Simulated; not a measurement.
**BrCl: energies, forces and stress near the listed structure**

Aim: see how energy, forces, stress and gap of BrCl answer to moves of single atoms, random distortions, further strains and shifts, swapped elements, distortions that keep the symmetry, other functionals. Nothing is relaxed unless a step says so.

Method: DFT PBE, scalar-relativistic, plane waves, PAW.

### Step 1. The system as given

It takes space group Cmc2_1 (No. 36, orthorhombic). Conventional cell: a = 8.051 Å, b = 5.030 Å, c = 7.821 Å, α = 90.00°, β = 90.00°, γ = 90.00°. Br (site symmetry m) is surrounded by 2 Cl at 2.38 to 2.45 Å. Around Cl (site symmetry m) lie 2 Br at 2.38 to 2.45 Å.

As a file:

```cif
data_structure
_symmetry_space_group_name_H-M 'Cmc2_1'
_symmetry_Int_Tables_number 36
_cell_length_a 8.0511
_cell_length_b 5.0301
_cell_length_c 7.8211
_cell_angle_alpha 90.000
_cell_angle_beta 90.000
_cell_angle_gamma 90.000
_cell_volume 316.74
loop_
_atom_site_label
_atom_site_type_symbol
_atom_site_symmetry_multiplicity
_atom_site_Wyckoff_symbol
_atom_site_fract_x
_atom_site_fract_y
_atom_site_fract_z
_atom_site_occupancy
Br1 Br 4 a 0.50000 0.49386 0.62652 1
Cl1 Cl 4 a 0.50000 0.78251 0.37348 1
```

The structure comes from the Materials Project (structure only).

### Step 2. A random distortion, cell strained

Against the listed cell: strain xx, yy, zz, yz, xz, xy = +5.9, +3.0, +4.3, -2.0, -0.6, +1.9 %; atoms moved by 0.03 Å root mean square, at most 0.04 Å.

Contents of input.yaml:

```yaml
crystal:
  lattice:
    - [4.2138326984, -2.5113893634, 0.0245379496]
    - [4.3117694853, 2.6681437352, -0.0760648104]
    - [-0.0500551872, -0.15642246, 8.1571966553]
  atoms:
    - { symbol: Br, position: [1.0026800482, -0.001164722, 0.3735169148] }
    - { symbol: Br, position: [0.0036260014, 0.9987314487, 0.8732944404] }
    - { symbol: Cl, position: [0.2821922065, 0.7174426247, 0.624002623] }
    - { symbol: Cl, position: [0.711501744, 0.2849906486, 0.1291860218] }
basis:
  ecutwfc: 420
kpoints:
  mp_grid: { grid: [6, 6, 4] }
hamiltonian:
  xc: pbe
scf:
  occupations: { method: gaussian, width: 0.02 }
output:
  forces: true
  stress: true
  eigenvalues: true
```

Log, shortened:

```text
Warning: RAYON_NUM_THREADS=1 ignored (pool sized by the plan → 1); use --threads N
[...]
Pseudopotentials: kind: paw
Pseudopotential: Br, paw, valence charge 7, recommended cutoff 420 eV (normal), Br.paw
Pseudopotential: Cl, paw, valence charge 7, recommended cutoff 420 eV (normal), Cl.paw
Functional definition: PBE
[...]
Crystal: 4 atoms, lattice volume = 179.970 Å³
Basis set: ecut = 420 eV, 3525 PW (Γ), exchange–correlation on 72×72×120 points (8 copies of the dense FFT grid, shifted against one another)
Bands: 18, of which v1, the nominal top of the filled ones, is band 14 counted from 1 (13 counted from 0)
Symmetry: 1 space group operations
Space group: P1 (ITA 1), of the structure as read, at distance tolerance 5.6e-5 Å
k-points: 76 of 144 (time reversal used)
[...]
SCF iter   1: F=—  HF=-7725.434232 eV  |F-HF|=—  |Δ(HF+E_count)|=         —  Δρ=1.79e-3  dr2=7.61e-3  ethr=1.77e-3  ⟨swp⟩=7.0  Hψ=7996  notcnv=0
[...]
SCF iter   7: F=-7725.433769 eV  HF=-7725.433769 eV  |F-HF|=1.86e-8  |Δ(HF+E_count)|=   7.89e-8  Δρ=3.85e-6  dr2=3.11e-8  ethr=3.57e-10  ⟨swp⟩=6.9  Hψ=6684  notcnv=0
[...]
SCF converged after 7 iterations
Free energy (F): -7725.433769 eV
[...]
E sigma→0 (E₀):  -7725.433769 eV
Fermi energy:    -0.817072 eV
[...]
--- Forces (eV/Å), atoms counted from 1 ---
  atom   1  Br    -0.02132897     0.14077348    -0.02972614
  atom   2  Br    -0.03028953     0.05948391     0.01472354
  atom   3  Cl     0.03755701     0.68044207    -0.17013484
  atom   4  Cl     0.01406219    -0.88068278     0.18513735
[...]
--- Stress (GPa, compression-positive) ---
       -0.053218      -0.032486       0.032430
       -0.032486      -2.076451       0.570895
        0.032430       0.570895      -4.052584
  P = ⅓ Tr σ = -2.0608 GPa (-20.608 kbar)
--- Band table (eV; the first three rows and the last of 76) ---
  k-point 0: bands = ["-16.8022", "-15.8357", "-15.2824", "-13.8703", "-6.4277", "-5.2481", "-3.7504", "-3.4806", "-3.4332", "-3.1253", "-2.7396", "-2.3242", "-2.2741", "-1.5900", "-0.1094", "0.8482", "4.1165", "5.6853"]
[...]
```

Run time: 30 s. Hardware: 1 thread of an Arm CPU, shared host; peak memory 0.47 GiB.

Sizes of the forces (eV/Å): Br1 0.15, Br2 0.07, Cl3 0.70, Cl4 0.90.

### Step 3. A distortion that keeps the symmetry

The change: strain xx, yy, zz, yz, xz, xy = -9.4, +1.1, -1.8, +0.0, +0.0, +0.0 %; atoms moved by 0.03 Å root mean square, at most 0.04 Å.

Contents of input.yaml:

```yaml
crystal:
  lattice:
    - [3.6490276179, -2.5423071973, 0.0]
    - [3.6490276179, 2.5423071973, 0.0]
    - [0.0, 0.0, 7.6812813208]
  atoms:
    - { symbol: Br, position: [0.9980180031, 0.0019819969, 0.374191106] }
    - { symbol: Br, position: [0.0019819969, 0.9980180031, 0.874191106] }
    - { symbol: Cl, position: [0.275339879, 0.724660121, 0.625808894] }
    - { symbol: Cl, position: [0.724660121, 0.275339879, 0.125808894] }
basis:
  ecutwfc: 420
kpoints:
  mp_grid: { grid: [6, 6, 4] }
hamiltonian:
  xc: pbe
scf:
  occupations: { method: gaussian, width: 0.02 }
output:
  forces: true
  stress: true
  eigenvalues: true
  populations: true
```

Log, shortened:

```text
Warning: RAYON_NUM_THREADS=1 ignored (pool sized by the plan → 1); use --threads N
[...]
[... 4 set-up lines as earlier in the session ...]
[...]
Crystal: 4 atoms, lattice volume = 142.518 Å³
Basis set: ecut = 420 eV, 2801 PW (Γ), exchange–correlation on 60×60×108 points (8 copies of the dense FFT grid, shifted against one another)
Bands: 18, of which v1, the nominal top of the filled ones, is band 14 counted from 1 (13 counted from 0)
Symmetry: 4 space group operations
Space group: Cmc21 (ITA 36), of the structure as read, at distance tolerance 5.2e-5 Å
k-points: 39 of 144 (time reversal used)
[...]
Free energy (F): -7725.569385 eV
[...]
E sigma→0 (E₀):  -7725.569385 eV
Fermi energy:    1.294606 eV
[...]
--- Forces (eV/Å), atoms counted from 1 ---
  atom   1  Br     0.00000000    -0.02326219     0.03483859
  atom   2  Br     0.00000000     0.02326219     0.03483859
  atom   3  Cl    -0.00000000    -0.34078174    -0.03484072
  atom   4  Cl     0.00000000     0.34078174    -0.03484072
[...]
--- Stress (GPa, compression-positive) ---
        0.238844       0.000000       0.000000
        0.000000       1.314740       0.000000
        0.000000       0.000000       2.394512
  P = ⅓ Tr σ = 1.3160 GPa (13.160 kbar)
--- Band table (eV; the first three rows and the last of 39) ---
  k-point 0: bands = ["-15.9251", "-14.6902", "-14.0182", "-11.9474", "-5.6234", "-4.0858", "-2.3542", "-1.9986", "-1.8300", "-1.6940", "-1.3546", "-0.7065", "-0.6905", "0.0755", "2.3037", "3.3040", "5.8147", "7.1659"]
[...]
--- Löwdin populations: 4 sites ---
  site symbol       q [e]
     0     Br      6.8801
     1     Br      6.8801
     2     Cl      7.0440
     3     Cl      7.0440
  spilling = 0.005420 (of n_electrons = 28.000000)
```

It took 19 s on 1 thread of an Arm CPU, shared host; peak memory 0.34 GiB.

Site by site:

```csv
atom,Löwdin electrons
Br1,6.88
Br2,6.88
Cl3,7.04
Cl4,7.04
```

The Löwdin counts miss 0.15 of the 28 electrons, which the atomic orbitals do not span, so they are no charges.

### Step 4. A single atom displaced

The change: atom 1 (Br) moved by 0.38 Å.

Contents of input.yaml:

```yaml
crystal:
  lattice:
    - [4.025536, -2.515069, 0.0]
    - [4.025536, 2.515069, 0.0]
    - [0.0, 0.0, 7.821123]
  atoms:
    - { symbol: Br, position: [0.9331521743, 0.0330659889, 0.4081538845] }
    - { symbol: Br, position: [0.006143, 0.993857, 0.873476] }
    - { symbol: Cl, position: [0.282506, 0.717494, 0.626524] }
    - { symbol: Cl, position: [0.717494, 0.282506, 0.126524] }
basis:
  ecutwfc: 420
kpoints:
  mp_grid: { grid: [6, 6, 4] }
hamiltonian:
  xc: pbe
scf:
  occupations: { method: gaussian, width: 0.02 }
output:
  forces: true
  stress: true
  eigenvalues: true
  populations: true
```

Log, shortened:

```text
Warning: RAYON_NUM_THREADS=1 ignored (pool sized by the plan → 1); use --threads N
[...]
[... 4 set-up lines as earlier in the session ...]
[...]
Crystal: 4 atoms, lattice volume = 158.370 Å³
Basis set: ecut = 420 eV, 3107 PW (Γ), exchange–correlation on 64×64×108 points (8 copies of the dense FFT grid, shifted against one another)
Bands: 18, of which v1, the nominal top of the filled ones, is band 14 counted from 1 (13 counted from 0)
[... 1 set-up line as earlier in the session ...]
Space group: P1 (ITA 1), of the structure as read, at distance tolerance 5.4e-5 Å
k-points: 76 of 144 (time reversal used)
[...]
Free energy (F): -7725.369696 eV
[...]
E sigma→0 (E₀):  -7725.369696 eV
Fermi energy:    0.192309 eV
[...]
--- Forces (eV/Å), atoms counted from 1 ---
  atom   1  Br     0.21090877    -0.58929268    -1.01404558
  atom   2  Br    -0.02331690    -0.13425318     0.70741701
  atom   3  Cl    -0.10479326     0.41598649     0.16494639
  atom   4  Cl    -0.08279261     0.30752715     0.14167645
[...]
--- Stress (GPa, compression-positive) ---
       -0.006171       0.079943       0.128326
        0.079943      -0.085452      -0.254594
        0.128326      -0.254593      -0.083066
  P = ⅓ Tr σ = -0.0582 GPa (-0.582 kbar)
--- Band table (eV; the first three rows and the last of 76) ---
  k-point 0: bands = ["-16.5138", "-15.1216", "-14.6349", "-12.8527", "-6.0147", "-4.8162", "-3.2118", "-2.9341", "-2.5964", "-2.3004", "-1.9014", "-1.5117", "-1.2425", "-0.6906", "1.1111", "2.0652", "5.0009", "6.5566"]
[...]
--- Löwdin populations: 4 sites ---
  site symbol       q [e]
     0     Br      6.8892
     1     Br      6.8788
     2     Cl      6.9981
     3     Cl      7.1018
  spilling = 0.004718 (of n_electrons = 28.000000)
```

Run time: 43 s. Hardware: 1 thread of an Arm CPU, shared host; peak memory 0.43 GiB.

Site by site:

```csv
atom,Löwdin electrons
Br1,6.89
Br2,6.88
Cl3,7.00
Cl4,7.10
```

Sizes of the forces (eV/Å): Br1 1.19, Br2 0.72, Cl3 0.46, Cl4 0.35.

### Step 5. A random distortion, cell strained

What differs from the listed cell: strain xx, yy, zz, yz, xz, xy = +2.4, +1.1, +2.9, +0.8, -1.2, -2.0 %; atoms moved by 0.03 Å root mean square, at most 0.04 Å.

Contents of input.yaml:

```yaml
crystal:
  lattice:
    - [4.1743422459, -2.6233460818, -0.0681250332]
    - [4.0737394859, 2.4623246418, -0.0276827236]
    - [-0.0930713637, 0.0628818289, 8.0492651579]
  atoms:
    - { symbol: Br, position: [0.9910615988, 0.0019281546, 0.3738928199] }
    - { symbol: Br, position: [-0.0006742589, 1.0026416988, 0.874290461] }
    - { symbol: Cl, position: [0.2868284557, 0.7131168932, 0.6258092689] }
    - { symbol: Cl, position: [0.7227829623, 0.2823120114, 0.1260074501] }
basis:
  ecutwfc: 420
kpoints:
  mp_grid: { grid: [6, 6, 4] }
hamiltonian:
  xc: pbe
scf:
  occupations: { method: gaussian, width: 0.02 }
output:
  forces: true
  stress: true
  eigenvalues: true
  populations: true
```

Log, shortened:

```text
Warning: RAYON_NUM_THREADS=1 ignored (pool sized by the plan → 1); use --threads N
[...]
[... 4 set-up lines as earlier in the session ...]
[...]
Crystal: 4 atoms, lattice volume = 168.724 Å³
Basis set: ecut = 420 eV, 3299 PW (Γ), exchange–correlation on 72×64×108 points (8 copies of the dense FFT grid, shifted against one another)
Bands: 18, of which v1, the nominal top of the filled ones, is band 14 counted from 1 (13 counted from 0)
[... 1 set-up line as earlier in the session ...]
Space group: P1 (ITA 1), of the structure as read, at distance tolerance 5.5e-5 Å
k-points: 76 of 144 (time reversal used)
[...]
Free energy (F): -7725.528037 eV
[...]
E sigma→0 (E₀):  -7725.528037 eV
Fermi energy:    -0.283765 eV
[...]
--- Forces (eV/Å), atoms counted from 1 ---
  atom   1  Br     0.07209075    -0.17713558     0.04335712
  atom   2  Br    -0.00003248    -0.18762529    -0.04569527
  atom   3  Cl    -0.04575914     0.69133697     0.16250360
  atom   4  Cl    -0.02629955    -0.32657862    -0.16016395
[...]
--- Stress (GPa, compression-positive) ---
       -0.028550       0.035461       0.041047
        0.035461      -1.365256      -0.476371
        0.041047      -0.476371      -2.823402
  P = ⅓ Tr σ = -1.4057 GPa (-14.057 kbar)
--- Band table (eV; the first three rows and the last of 76) ---
  k-point 0: bands = ["-16.5929", "-15.5247", "-14.9672", "-13.3747", "-6.2504", "-4.9451", "-3.4303", "-3.0994", "-3.0327", "-2.7510", "-2.3805", "-1.9278", "-1.8815", "-1.1398", "0.4907", "1.4912", "4.5349", "6.0461"]
[...]
--- Löwdin populations: 4 sites ---
  site symbol       q [e]
     0     Br      6.8801
     1     Br      6.8944
     2     Cl      7.0719
     3     Cl      7.0386
  spilling = 0.004108 (of n_electrons = 28.000000)
```

Run time: 44 s. Hardware: 1 thread of an Arm CPU, shared host; peak memory 0.45 GiB.

Per atom:

```csv
atom,Löwdin electrons
Br1,6.88
Br2,6.89
Cl3,7.07
Cl4,7.04
```

[end of part 1 of 2]
